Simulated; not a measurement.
# BaRh2As2 (I4/mmm): equation of state, part 2 of 4

Aim: the bulk modulus of BaRh2As2 (I4/mmm) from energies at several volumes around the relaxed one, with shape and atoms relaxed at each.

DFT r²SCAN, scalar-relativistic, plane waves, PAW. Earlier steps stand in the parts before.

## 3. At 1.020 of the relaxed volume

input.yaml

```yaml
crystal:
  lattice:
    - [-2.0385306345, 2.0385306345, 6.5647214694]
    - [2.0385306345, -2.0385306345, 6.5647214694]
    - [2.0385306345, 2.0385306345, -6.5647214694]
  atoms:
    - { symbol: Ba, position: [0.0, 0.0, 0.0] }
    - { symbol: As, position: [0.3550764183, 0.3550764183, 0.0] }
    - { symbol: As, position: [0.6449235817, 0.6449235817, 0.0] }
    - { symbol: Rh, position: [0.75, 0.25, 0.5] }
    - { symbol: Rh, position: [0.25, 0.75, 0.5] }
basis:
  ecutwfc: 500
  ecutrho_ratio: 4
kpoints:
  mp_grid: { grid: [14, 14, 14] }
hamiltonian:
  xc: r2scan
scf:
  occupations: { method: gaussian, width: 0.05 }
output:
  forces: true
  stress: true
  eigenvalues: true
relax:
  f_tol: 0.01
  max_steps: 40
  cell: { stress_tol: 0.1, fix: [volume] }
```

Launch:

```bash
$ dft run input.yaml --threads 4 --pin off --max-ram 10240MiB --backend cpu --events-out ev --progress --plain --runs-dir out
```

The program printed:

```text
Warning: RAYON_NUM_THREADS=4 ignored (pool sized by the plan → 4); use --threads N
basis.fft_grid_basis auto: the FFT boxes are laid along the combinations [[1, 0, 1], [0, 1, 1], [0, 0, 1]] of the cell's own vectors, 4.077, 4.077 and 7.170 Å long. The dense box has 30×30×54 points. Along the cell's own vectors, as sized, it would have 54×54×54, 3.24 times as many. Of the 16 symmetry operations that the crystal satisfies within crystal.symmetry.tolerance (time reversal apart; of a slab, those that keep its plane) the dense box along the cell's own vectors carries 16, and the one as laid loses 12 of those. basis.fft_grid_basis: typed keeps the cell's own vectors: state it where this run's energies or levels are differenced outside the engine with another run's, or held beside a run that keeps those vectors.
Engine: dft, aarch64-unknown-linux-gnu
Pseudopotentials: kind: paw
Pseudopotential: Ba, paw, valence charge 10, recommended cutoff 500 eV (meta_gga), Ba.paw
Pseudopotential: As, paw, valence charge 15, recommended cutoff 500 eV (meta_gga), As.paw
Pseudopotential: Rh, paw, valence charge 17, recommended cutoff 500 eV (meta_gga), Rh.paw
Functional definition: r2SCAN
  parameter k0 = 0.174
  parameter k1 = 0.065
  parameter a1 = 4.9479
  exchange = r2scan_x(k0 = k0, k1 = k1, a1 = a1)
  correlation = r2scan_c
Crystal: 5 atoms, lattice volume = 109.122 Å³
Basis set: ecut = 500 eV, 2759 PW (Γ), FFT grids on a1+a3, a2+a3, a3, exchange–correlation on 120×120×216 points (64 copies of the dense FFT grid, shifted against one another)
Bands: 45, of which v1, the nominal top of the filled ones, is band 37 counted from 1 (36 counted from 0)
Symmetry: 16 space group operations
Space group: I4/mmm (ITA 139), of the structure as read, at distance tolerance 4.8e-5 Å
k-points: 244 of 2744
Non-local potential: Ba, projectors of the file, l = 0: 3, l = 1: 2, l = 2: 2, l = 3: 2
Non-local potential: As, projectors of the file, l = 0: 2, l = 1: 2, l = 2: 3, l = 3: 1
Non-local potential: Rh, projectors of the file, l = 0: 3, l = 1: 2, l = 2: 2, l = 3: 1
PAW form: soft (Blöchl's): semilocal exchange-correlation on the pseudo side does not see the compensation charge
PAW frozen core: Ba, regenerated for the run's functional (the file was generated under x = pbe(κ = 0.804, μ = 0.2195149727645171), c = pbe(β = 0.06672455060314922))
PAW frozen core: As, regenerated for the run's functional (the file was generated under x = pbe(κ = 0.804, μ = 0.2195149727645171), c = pbe(β = 0.06672455060314922))
PAW frozen core: Rh, regenerated for the run's functional (the file was generated under x = pbe(κ = 0.804, μ = 0.2195149727645171), c = pbe(β = 0.06672455060314922))
PAW one-centre angular grid: Ba, 302 points (default); XC on 160 Gauss nodes
PAW one-centre angular grid: As, 590 points (default); XC on 160 Gauss nodes
PAW one-centre angular grid: Rh, 590 points (default); XC on 160 Gauss nodes
Initial density: superposition of atomic densities (neutral atoms: chi_scale 0, normalization atom), corrected by the library's trained network
Initial wavefunctions: pseudopotential atomic-orbital guess
Functional: x = r2scan, c = r2scan; τ floored in thin density (d = 2e-4 eV/Å³)
SCF iter   1: F=—  HF=-28528.792790 eV  |F-HF|=—  |Δ(HF+E_count)|=         —  Δρ=6.61e-3  dr2=1.17e-1  dr2_τ=2.64e-2  ethr=1.77e-3  ⟨swp⟩=8.1  Hψ=46648  notcnv=0  defer=97
preconditioner: auto → Kerker (q_TF=auto, 2.557 Å⁻¹)  [metal: Δε(μ)=0.012 eV  Ē_g=9.056 eV  σ=0.050 eV  W_gap=0.13  n_scr=32 (ndim 8)  ℏωp=21.3 eV  f_vac=0.000  D(μ)=3.17/eV (n_scr^D=24)]
SCF iter   2: F=—  HF=-28528.853275 eV  |F-HF|=—  |Δ(HF+E_count)|=   6.05e-2  Δρ=4.28e-3  dr2=5.25e-2  dr2_τ=1.05e-3  ethr=1.59e-4  ⟨swp⟩=3.4  Hψ=22058  notcnv=0  defer=681
SCF iter   3: F=—  HF=-28528.845064 eV  |F-HF|=—  |Δ(HF+E_count)|=   8.21e-3  Δρ=1.58e-3  dr2=1.31e-2  dr2_τ=1.30e-4  ethr=7.09e-5  ⟨swp⟩=2.9  Hψ=14875  notcnv=0  defer=681
SCF iter   4: F=—  HF=-28528.842298 eV  |F-HF|=—  |Δ(HF+E_count)|=   2.77e-3  Δρ=8.18e-4  dr2=9.44e-4  dr2_τ=4.41e-5  ethr=1.77e-5  ⟨swp⟩=2.4  Hψ=16204  notcnv=0  defer=681
SCF iter   5: F=—  HF=-28528.842398 eV  |F-HF|=—  |Δ(HF+E_count)|=   1.01e-4  Δρ=4.06e-4  dr2=2.17e-4  dr2_τ=1.86e-5  ethr=1.28e-6  ⟨swp⟩=2.1  Hψ=16107  notcnv=0  defer=681
SCF iter   6: F=—  HF=-28528.842387 eV  |F-HF|=—  |Δ(HF+E_count)|=   1.16e-5  Δρ=1.79e-4  dr2=7.00e-5  dr2_τ=3.90e-6  ethr=2.93e-7  ⟨swp⟩=2.1  Hψ=17333  notcnv=0  defer=681
SCF iter   7: F=—  HF=-28528.842395 eV  |F-HF|=—  |Δ(HF+E_count)|=   7.86e-6  Δρ=5.86e-5  dr2=6.18e-6  dr2_τ=7.74e-8  ethr=9.46e-8  ⟨swp⟩=2.0  Hψ=12834  notcnv=0  defer=681
SCF iter   8: F=—  HF=-28528.842397 eV  |F-HF|=—  |Δ(HF+E_count)|=   1.95e-6  Δρ=1.51e-5  dr2=3.98e-7  dr2_τ=4.40e-9  ethr=8.35e-9  ⟨swp⟩=2.0  Hψ=15536  notcnv=0  defer=681
SCF iter   9: F=-28528.842397 eV  HF=-28528.842397 eV  |F-HF|=4.09e-9  |Δ(HF+E_count)|=   1.69e-7  Δρ=3.44e-6  dr2=1.78e-8  dr2_τ=4.26e-10  ethr=1.35e-10  ⟨swp⟩=11.6  Hψ=57013  notcnv=0
SCF 1 converged in 9 iterations: F = -28528.842397 eV  dr2 = 1.78e-8
relax step   1: F+E_penalty+E_count = -28528.84239683 eV  Δ(F+E_penalty+E_count) = +0.000e0 eV  max|allowed force component| = 2.331e-1 eV/Å  Δτ_max = 0.0000 Å  P = -2.142 GPa  Ω = 109.122 Å³  fix = [volume]  reactions: volume -2.142 GPa  (9 SCF iters, dr2 threshold 1.00e-7 eV, accepted)
Basis set: ecut = 500 eV, 2761 PW (Γ), FFT grids on a1+a3, a2+a3, a3, exchange–correlation on 120×120×216 points (64 copies of the dense FFT grid, shifted against one another)
Initial density: handed on by an earlier stage of this run
Initial wavefunctions: those handed on with the density
iter 1 solved again at ethr=1.15e-6 eV; its pass at ethr=3.10e-3 eV (dr2=8.54e-4 eV) is discarded
SCF iter   1: F=—  HF=-28528.843738 eV  |F-HF|=—  |Δ(HF+E_count)|=         —  Δρ=1.21e-3  dr2=7.02e-4  dr2_τ=2.76e-3  ethr=1.15e-6  ⟨swp⟩=3.0  Hψ=53677  notcnv=0
preconditioner: auto → Kerker (q_TF=auto, 2.557 Å⁻¹)  [metal: Δε(μ)=0.008 eV  Ē_g=9.021 eV  σ=0.050 eV  W_gap=0.09  n_scr=32 (ndim 8)  ℏωp=21.3 eV  f_vac=0.000  D(μ)=3.16/eV (n_scr^D=24)]
SCF iter   2: F=—  HF=-28528.846242 eV  |F-HF|=—  |Δ(HF+E_count)|=   2.50e-3  Δρ=7.08e-4  dr2=2.58e-4  dr2_τ=5.71e-6  ethr=9.49e-7  ⟨swp⟩=2.0  Hψ=19051  notcnv=0
SCF iter   3: F=—  HF=-28528.846269 eV  |F-HF|=—  |Δ(HF+E_count)|=   2.65e-5  Δρ=2.71e-4  dr2=1.22e-4  dr2_τ=1.04e-5  ethr=3.49e-7  ⟨swp⟩=2.0  Hψ=14630  notcnv=0
SCF iter   4: F=—  HF=-28528.846255 eV  |F-HF|=—  |Δ(HF+E_count)|=   1.38e-5  Δρ=7.25e-5  dr2=9.00e-6  dr2_τ=3.61e-7  ethr=1.65e-7  ⟨swp⟩=2.8  Hψ=18467  notcnv=0
SCF iter   5: F=—  HF=-28528.846255 eV  |F-HF|=—  |Δ(HF+E_count)|=   2.65e-7  Δρ=3.67e-5  dr2=1.87e-6  dr2_τ=3.65e-8  ethr=1.22e-8  ⟨swp⟩=2.0  Hψ=14993  notcnv=0
SCF iter   6: F=-28528.846255 eV  HF=-28528.846255 eV  |F-HF|=9.63e-9  |Δ(HF+E_count)|=   5.27e-8  Δρ=9.20e-6  dr2=1.37e-7  dr2_τ=1.97e-9  ethr=6.76e-10  ⟨swp⟩=6.9  Hψ=50129  notcnv=0
SCF 2 converged in 6 iterations: F = -28528.846255 eV  dr2 = 1.37e-7
relax step   2: F+E_penalty+E_count = -28528.84625505 eV  Δ(F+E_penalty+E_count) = -3.858e-3 eV  max|allowed force component| = 6.320e-2 eV/Å  Δτ_max = 0.0209 Å  P = -1.387 GPa  Ω = 109.122 Å³  fix = [volume]  reactions: volume -1.387 GPa  (6 SCF iters, dr2 threshold 5.00e-7 eV, accepted)
iter 1 solved again at ethr=4.21e-8 eV; its pass at ethr=3.10e-3 eV (dr2=3.12e-5 eV) is discarded
SCF iter   1: F=—  HF=-28528.846480 eV  |F-HF|=—  |Δ(HF+E_count)|=         —  Δρ=2.76e-4  dr2=2.99e-5  dr2_τ=7.08e-5  ethr=4.21e-8  ⟨swp⟩=2.4  Hψ=44635  notcnv=0
preconditioner: auto → Kerker (q_TF=auto, 2.557 Å⁻¹)  [metal: Δε(μ)=0.002 eV  Ē_g=9.013 eV  σ=0.050 eV  W_gap=0.02  n_scr=32 (ndim 8)  ℏωp=21.3 eV  f_vac=0.000  D(μ)=3.15/eV (n_scr^D=24)]
SCF iter   2: F=—  HF=-28528.846526 eV  |F-HF|=—  |Δ(HF+E_count)|=   4.60e-5  Δρ=1.61e-4  dr2=1.13e-5  dr2_τ=2.90e-7  ethr=4.04e-8  ⟨swp⟩=2.0  Hψ=15235  notcnv=0
SCF iter   3: F=—  HF=-28528.846527 eV  |F-HF|=—  |Δ(HF+E_count)|=   9.75e-7  Δρ=4.27e-5  dr2=2.47e-6  dr2_τ=1.85e-7  ethr=1.53e-8  ⟨swp⟩=2.0  Hψ=14625  notcnv=0
SCF iter   4: F=—  HF=-28528.846527 eV  |F-HF|=—  |Δ(HF+E_count)|=   2.58e-7  Δρ=1.24e-5  dr2=2.68e-7  dr2_τ=1.59e-8  ethr=3.34e-9  ⟨swp⟩=2.1  Hψ=17606  notcnv=0
SCF iter   5: F=-28528.846527 eV  HF=-28528.846527 eV  |F-HF|=4.03e-8  |Δ(HF+E_count)|=   5.69e-8  Δρ=6.74e-6  dr2=9.00e-8  dr2_τ=1.12e-9  ethr=3.37e-10  ⟨swp⟩=5.5  Hψ=43050  notcnv=0
SCF 3 converged in 5 iterations: F = -28528.846527 eV  dr2 = 9.00e-8
relax step   3: F+E_penalty+E_count = -28528.84652665 eV  Δ(F+E_penalty+E_count) = -2.716e-4 eV  max|allowed force component| = 3.711e-4 eV/Å  Δτ_max = 0.0043 Å  P = -1.541 GPa  Ω = 109.122 Å³  energy of the carried Pulay correction = -7.645e-18 eV  fix = [volume]  reactions: volume -1.541 GPa  (5 SCF iters, dr2 threshold 2.50e-7 eV, accepted)
Initial wavefunctions: pseudopotential atomic-orbital guess (no wavefunctions were taken with the density)
iter 1 solved again at ethr=2.26e-6 eV; its pass at ethr=3.10e-3 eV (dr2=1.67e-3 eV) is discarded
SCF iter   1: F=—  HF=-28528.846285 eV  |F-HF|=—  |Δ(HF+E_count)|=         —  Δρ=1.47e-4  dr2=5.21e-7  dr2_τ=2.57e-8  ethr=2.26e-6  ⟨swp⟩=2.9  Hψ=74131  notcnv=0
eigensolver tolerance schedule: the retry pair's looser diagonalisation over-reported the residual by 3205.65 of it (diagonalisation noise at an unbounded share of the residual, at the tolerance the schedule requests for it); recorded, not acted on — ethr = c·dr2/N_el stays at c = 1.0e-1
SCF iter   2: F=—  HF=-28528.846462 eV  |F-HF|=—  |Δ(HF+E_count)|=   1.77e-4  Δρ=7.46e-5  dr2=1.52e-7  dr2_τ=2.15e-6  ethr=7.04e-10  ⟨swp⟩=2.9  Hψ=25594  notcnv=0
SCF iter   3: F=—  HF=-28528.846525 eV  |F-HF|=—  |Δ(HF+E_count)|=   6.25e-5  Δρ=2.45e-6  dr2=1.15e-8  dr2_τ=2.51e-9  ethr=2.06e-10  ⟨swp⟩=2.0  Hψ=15659  notcnv=0
SCF iter   4: F=—  HF=-28528.846525 eV  |F-HF|=—  |Δ(HF+E_count)|=   4.48e-9  Δρ=1.50e-6  dr2=4.91e-9  dr2_τ=3.93e-10  ethr=1.55e-11  ⟨swp⟩=2.0  Hψ=15491  notcnv=0
SCF iter   5: F=—  HF=-28528.846525 eV  |F-HF|=—  |Δ(HF+E_count)|=   8.88e-9  Δρ=5.27e-7  dr2=2.34e-10  dr2_τ=6.79e-11  ethr=6.63e-12  ⟨swp⟩=2.7  Hψ=18508  notcnv=0
SCF iter   6: F=-28528.846525 eV  HF=-28528.846525 eV  |F-HF|=2.11e-10  |Δ(HF+E_count)|=  7.49e-10  Δρ=2.85e-7  dr2=5.55e-11  dr2_τ=6.68e-12  ethr=1.00e-12  ⟨swp⟩=5.1  Hψ=40660  notcnv=0
SCF 4 converged in 6 iterations: F = -28528.846525 eV  dr2 = 5.55e-11
relax step   4: F+E_penalty+E_count = -28528.84652484 eV  Δ(F+E_penalty+E_count) = +1.813e-6 eV  max|allowed force component| = 4.060e-4 eV/Å  Δτ_max = 0.0000 Å  P = -1.541 GPa  Ω = 109.122 Å³  fix = [volume]  reactions: volume -1.541 GPa  stress off target by 1.06e-2 GPa on what of the cell is left free  SCF on the basis re-selected at this cell (its energy is not comparable with the rows above)  (6 SCF iters)
basis re-selected at this cell: Δ(F+E_penalty+E_count) = +1.813e-6 eV, ΔP = +0.000 GPa vs the last step (what re-selecting the basis moved, of the pressure what is left beyond the Pulay correction that the steps carried, after the strain that the cell walked since its last selection, with what the two solves' SCF thresholds leave and, on support functions, any second-order correction that the steps lacked; it is no measure of the basis error at this ecutwfc). This SCF's stress stands 1.06e-2 GPa from its target on what of the cell is left free (relax.cell.stress_tol is 1.00e-1 GPa) and its largest allowed force component is 4.06e-4 eV/Å (relax.f_tol is 1.00e-2 eV/Å): within both
SCF converged after 6 iterations
Free energy (F): -28528.846525 eV
Harris-Foulkes:  -28528.846525 eV  (|F-HF|=2.11e-10)
Internal energy: -28528.842585 eV  (E = F + TS)
E sigma→0 (E₀):  -28528.844555 eV
Entropy (-TS):   -0.003940 eV (-0.788 meV/atom)
Fermi energy:    13.656746 eV
--- Per-component energies (eV) ---
  E_band       = -914.536047
  E_kinetic    = 1526.016690
  E_local      = -10482.739531  (includes V_loc(G=0)·N_el)
  E_nonlocal   = -569.471624
  E_hartree    = 4825.573568
  E_xc         = -740.575932
  E_vxc        = -947.279899  (∫ρ·V_xc dr)
  E_paw        = -16159.519375  (= ΣΔE_a)
  E_vpaw       = -151.266124  (= ΣTr[D̂ρ^β])
  E_aug_tail   = 0.001219  (compensation charges beyond the density's cutoff)
  E_vtau       = 59.056084  (kinetic-family band-sum trace: ∫τ·v_τ [+ j·A + Jᵃ·Aᵃ] dr)
  E_ewald      = -6924.543281
  E_core_change = -3.584318  (= ΣΔE_core)
  E_smearing   = -0.003940  (= −TS)
  E_closure    = -0.000000  (closes the sum)
  Σ components = -28528.846525   (vs F -28528.846525, Δ=0.00e0)
--- Forces (eV/Å), atoms counted from 1 ---
  atom   1  Ba    -0.00000000    -0.00000000     0.00000000
  atom   2  As    -0.00000000     0.00000000    -0.00040604
  atom   3  As     0.00000000     0.00000000     0.00040604
  atom   4  Rh     0.00000000     0.00000000     0.00000000
  atom   5  Rh    -0.00000000     0.00000000    -0.00000000
  max |Σ_I F_I| component: 1.63e-19 eV/Å
--- Stress (GPa, compression-positive) ---
       -1.545870       0.000000      -0.000000
        0.000000      -1.545870      -0.000000
       -0.000000       0.000000      -1.529927
  P = ⅓ Tr σ = -1.5406 GPa (-15.406 kbar)
--- Band table (eV; the first three rows and the last of 244) ---
  k-point 0: bands = ["-67.5325", "-67.4969", "-34.7865", "-34.7865", "-34.5921", "-34.5921", "-34.5753", "-34.5297", "-23.2059", "-23.2014", "-23.1954", "-23.1943", "-23.1927", "-23.1927", "-23.1906", "-23.1906", "-23.1764", "-23.1748", "-15.7697", "-0.8211", "-0.4082", "-0.4082", "0.5563", "1.9322", "7.3992", "8.3041", "8.3134", "8.3134", "8.8328", "10.0405", "10.0405", "11.3406", "11.4015", "12.2013", "12.7353", "12.7353", "13.4936", "14.0221", "15.5882", "15.8924", "15.8924", "16.0122", "17.3755", "18.5660", "18.6224"]
  k-point 1: bands = ["-67.5316", "-67.4977", "-34.7878", "-34.7761", "-34.6032", "-34.5912", "-34.5741", "-34.5307", "-23.2058", "-23.2014", "-23.1954", "-23.1944", "-23.1928", "-23.1927", "-23.1908", "-23.1907", "-23.1764", "-23.1747", "-15.7649", "-0.7964", "-0.4956", "-0.4355", "0.6788", "1.9153", "7.5080", "8.2079", "8.3459", "8.3742", "8.9294", "9.8947", "10.0563", "11.3135", "11.4255", "12.1052", "12.4800", "12.5874", "13.6045", "14.0196", "15.2530", "15.6458", "16.0073", "16.4625", "17.5180", "18.2642", "18.7113"]
  k-point 2: bands = ["-67.5291", "-67.5002", "-34.7915", "-34.7467", "-34.6341", "-34.5885", "-34.5708", "-34.5337", "-23.2054", "-23.2016", "-23.1953", "-23.1945", "-23.1933", "-23.1928", "-23.1914", "-23.1911", "-23.1763", "-23.1747", "-15.7515", "-0.7290", "-0.6651", "-0.5111", "0.9478", "1.8735", "7.7378", "8.0456", "8.4870", "8.5500", "9.1661", "9.4830", "10.0588", "11.2430", "11.4381", "11.8598", "12.0002", "12.2500", "13.7422", "13.9868", "14.6184", "15.6127", "16.3187", "16.7326", "17.7911", "17.9081", "18.5656"]
  k-point 243: bands = ["-67.5325", "-67.4969", "-34.7865", "-34.7865", "-34.5922", "-34.5922", "-34.5754", "-34.5296", "-23.2059", "-23.2013", "-23.1954", "-23.1943", "-23.1924", "-23.1924", "-23.1909", "-23.1909", "-23.1759", "-23.1753", "-15.7693", "-1.0095", "-0.4060", "-0.4060", "1.2624", "1.4149", "7.4800", "8.1714", "8.2185", "8.2185", "8.8337", "10.0947", "10.0947", "11.1761", "12.2037", "12.5428", "12.7898", "13.0237", "13.0237", "13.4936", "14.6128", "15.6691", "15.6691", "17.3410", "18.0855", "18.2708", "18.4938"]
--- Relaxed structure (3 steps of the walk, 3 accepted, 1 SCFs on fresh bases) ---
  F+E_penalty+E_count = -28528.84652484 eV   max|allowed force component| = 4.060e-4 eV/Å   (the final SCF, on the basis selected at the relaxed cell)
  cell:  # Å, volume = 109.1216 Å³
    - [-2.035352621973496, 2.035352621973496, 6.585237869817242]
    - [2.035352621973496, -2.035352621973496, 6.585237869817242]
    - [2.035352621973496, 2.035352621973496, -6.585237869817242]
  atoms:
    - { symbol: Ba, position: [5.2849872886849447e-20, 5.284987288684943e-20, -2.0223850048812826e-35] }
    - { symbol: As, position: [0.3538140081947066, 0.3538140081947066, 1.2815350044803557e-35] }
    - { symbol: As, position: [0.6461859918052936, 0.6461859918052936, 1.7421811707170412e-35] }
    - { symbol: Rh, position: [0.75, 0.25000000000000006, 0.5] }
    - { symbol: Rh, position: [0.25000000000000006, 0.75, 0.5] }
```

It took 2.6 min on 4 threads of Arm Neoverse V1, shared host; peak memory 1.4 GiB.

Relaxation path:

| step | energy from step 1 (meV/atom) | largest force component (eV/Å) | pressure (GPa) | volume (Å³/atom) |
| --- | --- | --- | --- | --- |
| 1 | 0.0 | 0.233 | -2.14 | 21.824 |
| 2 | -0.8 | 0.063 | -1.39 | 21.824 |
| 3 | -0.8 | 0.000 | -1.54 | 21.824 |
| 4 | -0.8 | 0.000 | -1.54 | 21.824 |

Step 1 is the start. Step 4 repeats the geometry before it on a plane-wave basis chosen anew for the final cell, which leaves the energy as it was.

Result: volume 21.824 Å³/atom, pressure -1.54 GPa, metallic.

[end of part 2 of 4]
